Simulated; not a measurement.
# CH₅BSSi: one molecule under many settings, part 2 of 2

Gaussian basis; the settings change from run to run.

### Step 7. revPBE0/def2-TZVP

This run has a grid of angular degree 47, relativity set to scalar.

File in.yaml:

```yaml
crystal:
  periodic: [false, false, false]
  atoms:
    - {symbol: C, position_ang: [-0.467593, 1.367558, -0.015481]}
    - {symbol: Si, position_ang: [0.214297, -0.287679, -0.533463]}
    - {symbol: B, position_ang: [0.871448, -1.656192, 0.659488]}
    - {symbol: S, position_ang: [-0.808574, -2.035654, 0.251648]}
    - {symbol: H, position_ang: [-0.682505, 1.376863, 1.054127]}
    - {symbol: H, position_ang: [0.262244, 2.153750, -0.227910]}
    - {symbol: H, position_ang: [-1.384327, 1.600781, -0.561501]}
    - {symbol: H, position_ang: [0.423488, -0.364860, -2.000935]}
    - {symbol: H, position_ang: [1.660120, -2.200966, 1.356726]}
basis:
  gaussian: {orbitals: def2-TZVP, final_grid: {core_spheres: 20, valence_spheres: 16, degree: 47}}
hamiltonian: {xc: {name: revPBE0}, pseudopotentials: {relativity: scalar}}
```

The run is started by

```bash
> dft run in.yaml --threads 2 --pin off --events-out ev --progress --plain --max-ram 4352MiB
```

The program printed, cut to the lines that bear on the results:

```text
Functional definition: revPBE0
  name "revPBE0"
  cite "Zhang & Yang, Phys. Rev. Lett. 80, 890 (1998) doi:10.1103/PhysRevLett.80.890"
  cite "Adamo & Barone, J. Chem. Phys. 110, 6158 (1999) doi:10.1063/1.478522"
  cite "Perdew, Burke & Ernzerhof, Phys. Rev. Lett. 77, 3865 (1996) doi:10.1103/PhysRevLett.77.3865"
[...]
1108 factors; their error is unknown
[...]
mean field -20547.41324498 eV, -755.1035092162 hartree, gradient 3.2e-5 eV, S^2 0.000000; 0 other end points of the search recorded, 0 dependent functions left out
reference -20547.41328604 eV, -755.1035107249 hartree; 23, 23 occupied and 143, 143 virtual orbitals, 1108 factors
Total energy: -20547.41328604 eV, -755.1035107249 hartree
Relativity: scalar
```

Run time: 3.8 s. Hardware: 2 threads of Arm Neoverse V2, shared host; peak memory 0.28 GiB.

### Step 8. wB97X/cc-pVTZ-DK

Set apart from the defaults: density fitting with def2-universal-jkfit, high accuracy, the search for lower states set to full.

in.yaml: that of step 7 with these lines changed.

```diff
@@ -13,3 +13,6 @@
 basis:
-  gaussian: {orbitals: def2-TZVP, final_grid: {core_spheres: 20, valence_spheres: 16, degree: 47}}
-hamiltonian: {xc: {name: revPBE0}, pseudopotentials: {relativity: scalar}}
+  gaussian: {orbitals: cc-pVTZ-DK, fitting: {mean_field: def2-universal-jkfit}}
+hamiltonian: {xc: {name: wB97X}}
+accuracy: high
+scf: {lower_state_search: full}
+output: {forces: true}
```

Same command.

The program printed, cut to the lines that bear on the results:

```text
Functional definition: wB97X
  name "wB97X"
  cite "Chai & Head-Gordon, J. Chem. Phys. 128, 084106 (2008) doi:10.1063/1.2834918"
  cite "Becke, J. Chem. Phys. 107, 8554 (1997) doi:10.1063/1.475007"
[...]
  # The coefficients of nought are those of the uniform gas.
[...]
      + exact_x_lr(omega)
[...]
      + integral(e_c_pw_opposite_spin*poly(b97_u_opposite, 1, cos1, cos2, cos3, cos4))
496 factors; integrals over basis functions are off by at most 1.1e0 eV
496 factors; integrals over basis functions are off by at most 2.6e-6 eV
[...]
mean field -20555.90338533 eV, -755.4155161191 hartree, gradient 5.1e-8 eV, S^2 0.000000; 0 other end points of the search recorded, 0 dependent functions left out
[...]
reference -20555.90338195 eV, -755.4155159950 hartree; 23, 23 occupied and 175, 175 virtual orbitals, 496 factors
Total energy: -20555.90338195 eV, -755.4155159950 hartree
Relativity: scalar
Atom 0 at    -0.467593     1.367558    -0.015481 Å, force    -0.025136     0.109603     0.019518 eV/Å
Atom 1 at     0.214297    -0.287679    -0.533463 Å, force    -0.028308    -0.068288    -0.068490 eV/Å
Atom 2 at     0.871448    -1.656192     0.659488 Å, force     0.116101    -0.032022     0.066677 eV/Å
Atom 3 at    -0.808574    -2.035654     0.251648 Å, force    -0.040212     0.010131    -0.022897 eV/Å
Atom 4 at    -0.682505     1.376863     1.054127 Å, force     0.006680     0.007921    -0.072072 eV/Å
Atom 5 at     0.262244     2.153750    -0.227910 Å, force    -0.059874    -0.045838     0.018289 eV/Å
Atom 6 at    -1.384327     1.600781    -0.561501 Å, force     0.068553    -0.013223     0.046172 eV/Å
Atom 7 at     0.423488    -0.364860    -2.000935 Å, force     0.002375     0.008622     0.047927 eV/Å
Atom 8 at     1.660120    -2.200966     1.356726 Å, force    -0.040178     0.023093    -0.035124 eV/Å
Dipole moment:     0.046590     0.378978    -0.054576 e Å
```

Wall time 28 s (2 threads of Arm Neoverse V2, shared host); peak memory 0.64 GiB.

Largest force 0.138 eV/Å, dipole 1.85 D.

### Step 9. PBE-QIDH/def2-SVPD

Options: charge +1, multiplicity 2, coordinates scaled by 1.05, the search for lower states set to light.

File in.yaml:

```yaml
crystal:
  periodic: [false, false, false]
  atoms:
    - {symbol: C, position_ang: [-0.490973, 1.435936, -0.016255]}
    - {symbol: Si, position_ang: [0.225012, -0.302063, -0.560136]}
    - {symbol: B, position_ang: [0.915021, -1.739001, 0.692462]}
    - {symbol: S, position_ang: [-0.849002, -2.137436, 0.264231]}
    - {symbol: H, position_ang: [-0.716630, 1.445706, 1.106833]}
    - {symbol: H, position_ang: [0.275356, 2.261437, -0.239306]}
    - {symbol: H, position_ang: [-1.453543, 1.680820, -0.589576]}
    - {symbol: H, position_ang: [0.444662, -0.383103, -2.100982]}
    - {symbol: H, position_ang: [1.743126, -2.311014, 1.424563]}
basis:
  gaussian: {orbitals: def2-SVPD}
total_charge: 1
magnetization: {spin_polarized: true, initial_magnetization: 1}
hamiltonian: {xc: {name: PBE-QIDH}}
scf: {lower_state_search: light}
output: {forces: true}
```

Same command.

The program printed, cut to the lines that bear on the results:

```text
Functional definition: PBE-QIDH
  name "PBE-QIDH"
  cite "Brémond, Sancho-García, Pérez-Jiménez & Adamo, J. Chem. Phys. 141, 031101 (2014) doi:10.1063/1.4890314"
  cite "Perdew, Burke & Ernzerhof, Phys. Rev. Lett. 77, 3865 (1996) doi:10.1103/PhysRevLett.77.3865"
[...]
1273 factors; integrals over basis functions are off by at most 1.3e-3 eV
[...]
mean field -20471.76560040 eV, -752.3235095536 hartree, gradient 4.9e-6 eV, S^2 0.762566; 2 other end points of the search recorded, 0 dependent functions left out
12 core orbitals not correlated: weight in the atoms' cores, before any rotation towards them, 1.000 or more for the frozen orbitals, at most 0.000 for the correlated occupied ones
reference -20471.76561903 eV, -752.3235102382 hartree; 11, 10 occupied and 108, 109 virtual orbitals, 1273 factors
second order -14.22748801 eV of doubles, -0.00000000 eV of singles
[...]
Total energy: -20476.50811503 eV, -752.4977937518 hartree
Atom 0 at    -0.490973     1.435936    -0.016255 Å, force     0.498622    -0.065001     0.597334 eV/Å
Atom 1 at     0.225012    -0.302063    -0.560136 Å, force    -2.214734     2.175293    -1.879483 eV/Å
Atom 2 at     0.915021    -1.739001     0.692462 Å, force    -2.079662    -2.901079     1.179080 eV/Å
Atom 3 at    -0.849002    -2.137436     0.264231 Å, force     3.472444     1.617417     0.259133 eV/Å
Atom 4 at    -0.716630     1.445706     1.106833 Å, force     0.283214    -0.001534    -1.502345 eV/Å
Atom 5 at     0.275356     2.261437    -0.239306 Å, force    -0.986113    -1.133839     0.235509 eV/Å
Atom 6 at    -1.453543     1.680820    -0.589576 Å, force     1.265631    -0.579534     0.565430 eV/Å
Atom 7 at     0.444662    -0.383103    -2.100982 Å, force     0.182397    -0.167672     1.450819 eV/Å
Atom 8 at     1.743126    -2.311014     1.424563 Å, force    -0.421798     1.055948    -0.905476 eV/Å
Dipole moment:     0.362738     0.182506    -0.006092 e Å
```

It took 21 s on 2 threads of Arm Neoverse V2, shared host; peak memory 0.78 GiB.

Largest force 3.839 eV/Å, ⟨S²⟩ 0.763.

### Step 10. SVWN5/def2-TZVPD

This run has unrestricted orbitals.

File in.yaml:

```yaml
crystal:
  periodic: [false, false, false]
  atoms:
    - {symbol: C, position_ang: [-0.467593, 1.367558, -0.015481]}
    - {symbol: Si, position_ang: [0.214297, -0.287679, -0.533463]}
    - {symbol: B, position_ang: [0.871448, -1.656192, 0.659488]}
    - {symbol: S, position_ang: [-0.808574, -2.035654, 0.251648]}
    - {symbol: H, position_ang: [-0.682505, 1.376863, 1.054127]}
    - {symbol: H, position_ang: [0.262244, 2.153750, -0.227910]}
    - {symbol: H, position_ang: [-1.384327, 1.600781, -0.561501]}
    - {symbol: H, position_ang: [0.423488, -0.364860, -2.000935]}
    - {symbol: H, position_ang: [1.660120, -2.200966, 1.356726]}
basis:
  gaussian: {orbitals: def2-TZVPD}
magnetization: {spin_polarized: true, initial_magnetization: 0}
hamiltonian: {xc: {name: SVWN5}}
output: {forces: true}
```

Launched as before.

The program printed, cut to the lines that bear on the results:

```text
Functional definition: SVWN5
  name "SVWN5"
  cite "Dirac, Proc. Camb. Phil. Soc. 26, 376 (1930) doi:10.1017/S0305004100016108"
  cite "Slater, Phys. Rev. 81, 385 (1951) doi:10.1103/PhysRev.81.385"
  cite "Vosko, Wilk & Nusair, Can. J. Phys. 58, 1200 (1980) doi:10.1139/p80-159"
[...]
1162 factors; their error is unknown
[...]
mean field -20422.72640313 eV, -750.5213522940 hartree, gradient 1.8e-5 eV, S^2 0.000000; 0 other end points of the search recorded, 0 dependent functions left out
[...]
reference -20422.72646190 eV, -750.5213544535 hartree; 23, 23 occupied and 185, 185 virtual orbitals, 1162 factors
Total energy: -20422.72646190 eV, -750.5213544535 hartree
Atom 0 at    -0.467593     1.367558    -0.015481 Å, force     0.147973    -0.447992    -0.132059 eV/Å
Atom 1 at     0.214297    -0.287679    -0.533463 Å, force     0.021793     0.188165     0.272884 eV/Å
Atom 2 at     0.871448    -1.656192     0.659488 Å, force    -0.370457     0.151865    -0.246857 eV/Å
Atom 3 at    -0.808574    -2.035654     0.251648 Å, force     0.152522     0.009370     0.052623 eV/Å
Atom 4 at    -0.682505     1.376863     1.054127 Å, force    -0.053586    -0.009053     0.295831 eV/Å
Atom 5 at     0.262244     2.153750    -0.227910 Å, force     0.204291     0.192306    -0.060608 eV/Å
Atom 6 at    -1.384327     1.600781    -0.561501 Å, force    -0.244567     0.055385    -0.150015 eV/Å
Atom 7 at     0.423488    -0.364860    -2.000935 Å, force     0.000717    -0.032807    -0.165842 eV/Å
Atom 8 at     1.660120    -2.200966     1.356726 Å, force     0.141314    -0.107239     0.134043 eV/Å
Dipole moment:    -0.013439     0.346440    -0.048215 e Å
```

It took 3.4 s on 2 threads of Arm Neoverse V2, shared host; peak memory 0.29 GiB.

Largest force 0.490 eV/Å, dipole 1.68 D, ⟨S²⟩ 0.000.

### Step 11. All runs side by side

| level | charge | multiplicity | geometry | functions | energy (eV) | time |
| --- | --- | --- | --- | --- | --- | --- |
| CAM-B3LYP/def2-TZVPD | 0 | 1 | relaxed | 208 | -20508.895 | 27 s |
| B2PLYP/aug-cc-pVTZ | 0 | 1 | shaken | 307 | -20501.035 | 44 s |
| PBEsol/aug-cc-pVTZ | 0 | 1 | relaxed | 307 | -20457.928 | 6 s |
| rPW86-PBE/def2-TZVP | 0 | 1 | relaxed | 166 | -20531.871 | 5 s |
| wB97X-V/cc-pVTZ | 1 | 2 | relaxed | 198 | -20497.199 | 21 s |
| revPBE0/def2-TZVP | 0 | 1 | relaxed | 166 | -20547.413 | 3.8 s |
| wB97X/cc-pVTZ-DK | 0 | 1 | relaxed | 198 | -20555.903 | 28 s |
| PBE-QIDH/def2-SVPD | 1 | 2 | scaled | 131 | -20476.508 | 21 s |
| SVWN5/def2-TZVPD | 0 | 1 | relaxed | 208 | -20422.726 | 3.4 s |

### Step 12. Outcome

The summary covers parts 1 to 2.

```
                                         quantity                     value
                                             runs                         9
                                         quickest   SVWN5/def2-TZVPD, 3.4 s
                                          slowest  B2PLYP/aug-cc-pVTZ, 44 s
spread of total energies, same state and geometry                  133.2 eV
                  dipole, same state and geometry            1.68 to 1.85 D
```

Run time spans a factor of 13, from SVWN5/def2-TZVPD to B2PLYP/aug-cc-pVTZ. The jobs differ in tasks and options as well as level. Total energies at one charge and spin differ by 133 eV between levels, so only differences within one level mean anything. Some of these runs are scalar-relativistic and others not, which shifts the totals of all-electron atoms past neon by eV; core potentials, where a basis has them, take the core out of the total altogether. At the PBE0-D4/def2-TZVP geometry and in the same state, runs without warnings or point charges leave forces up to 0.49 eV/Å (SVWN5/def2-TZVPD), against 2.5 eV/Å where the atoms were moved. At that geometry and state the dipole changes by 10 % between the lowest and highest value.
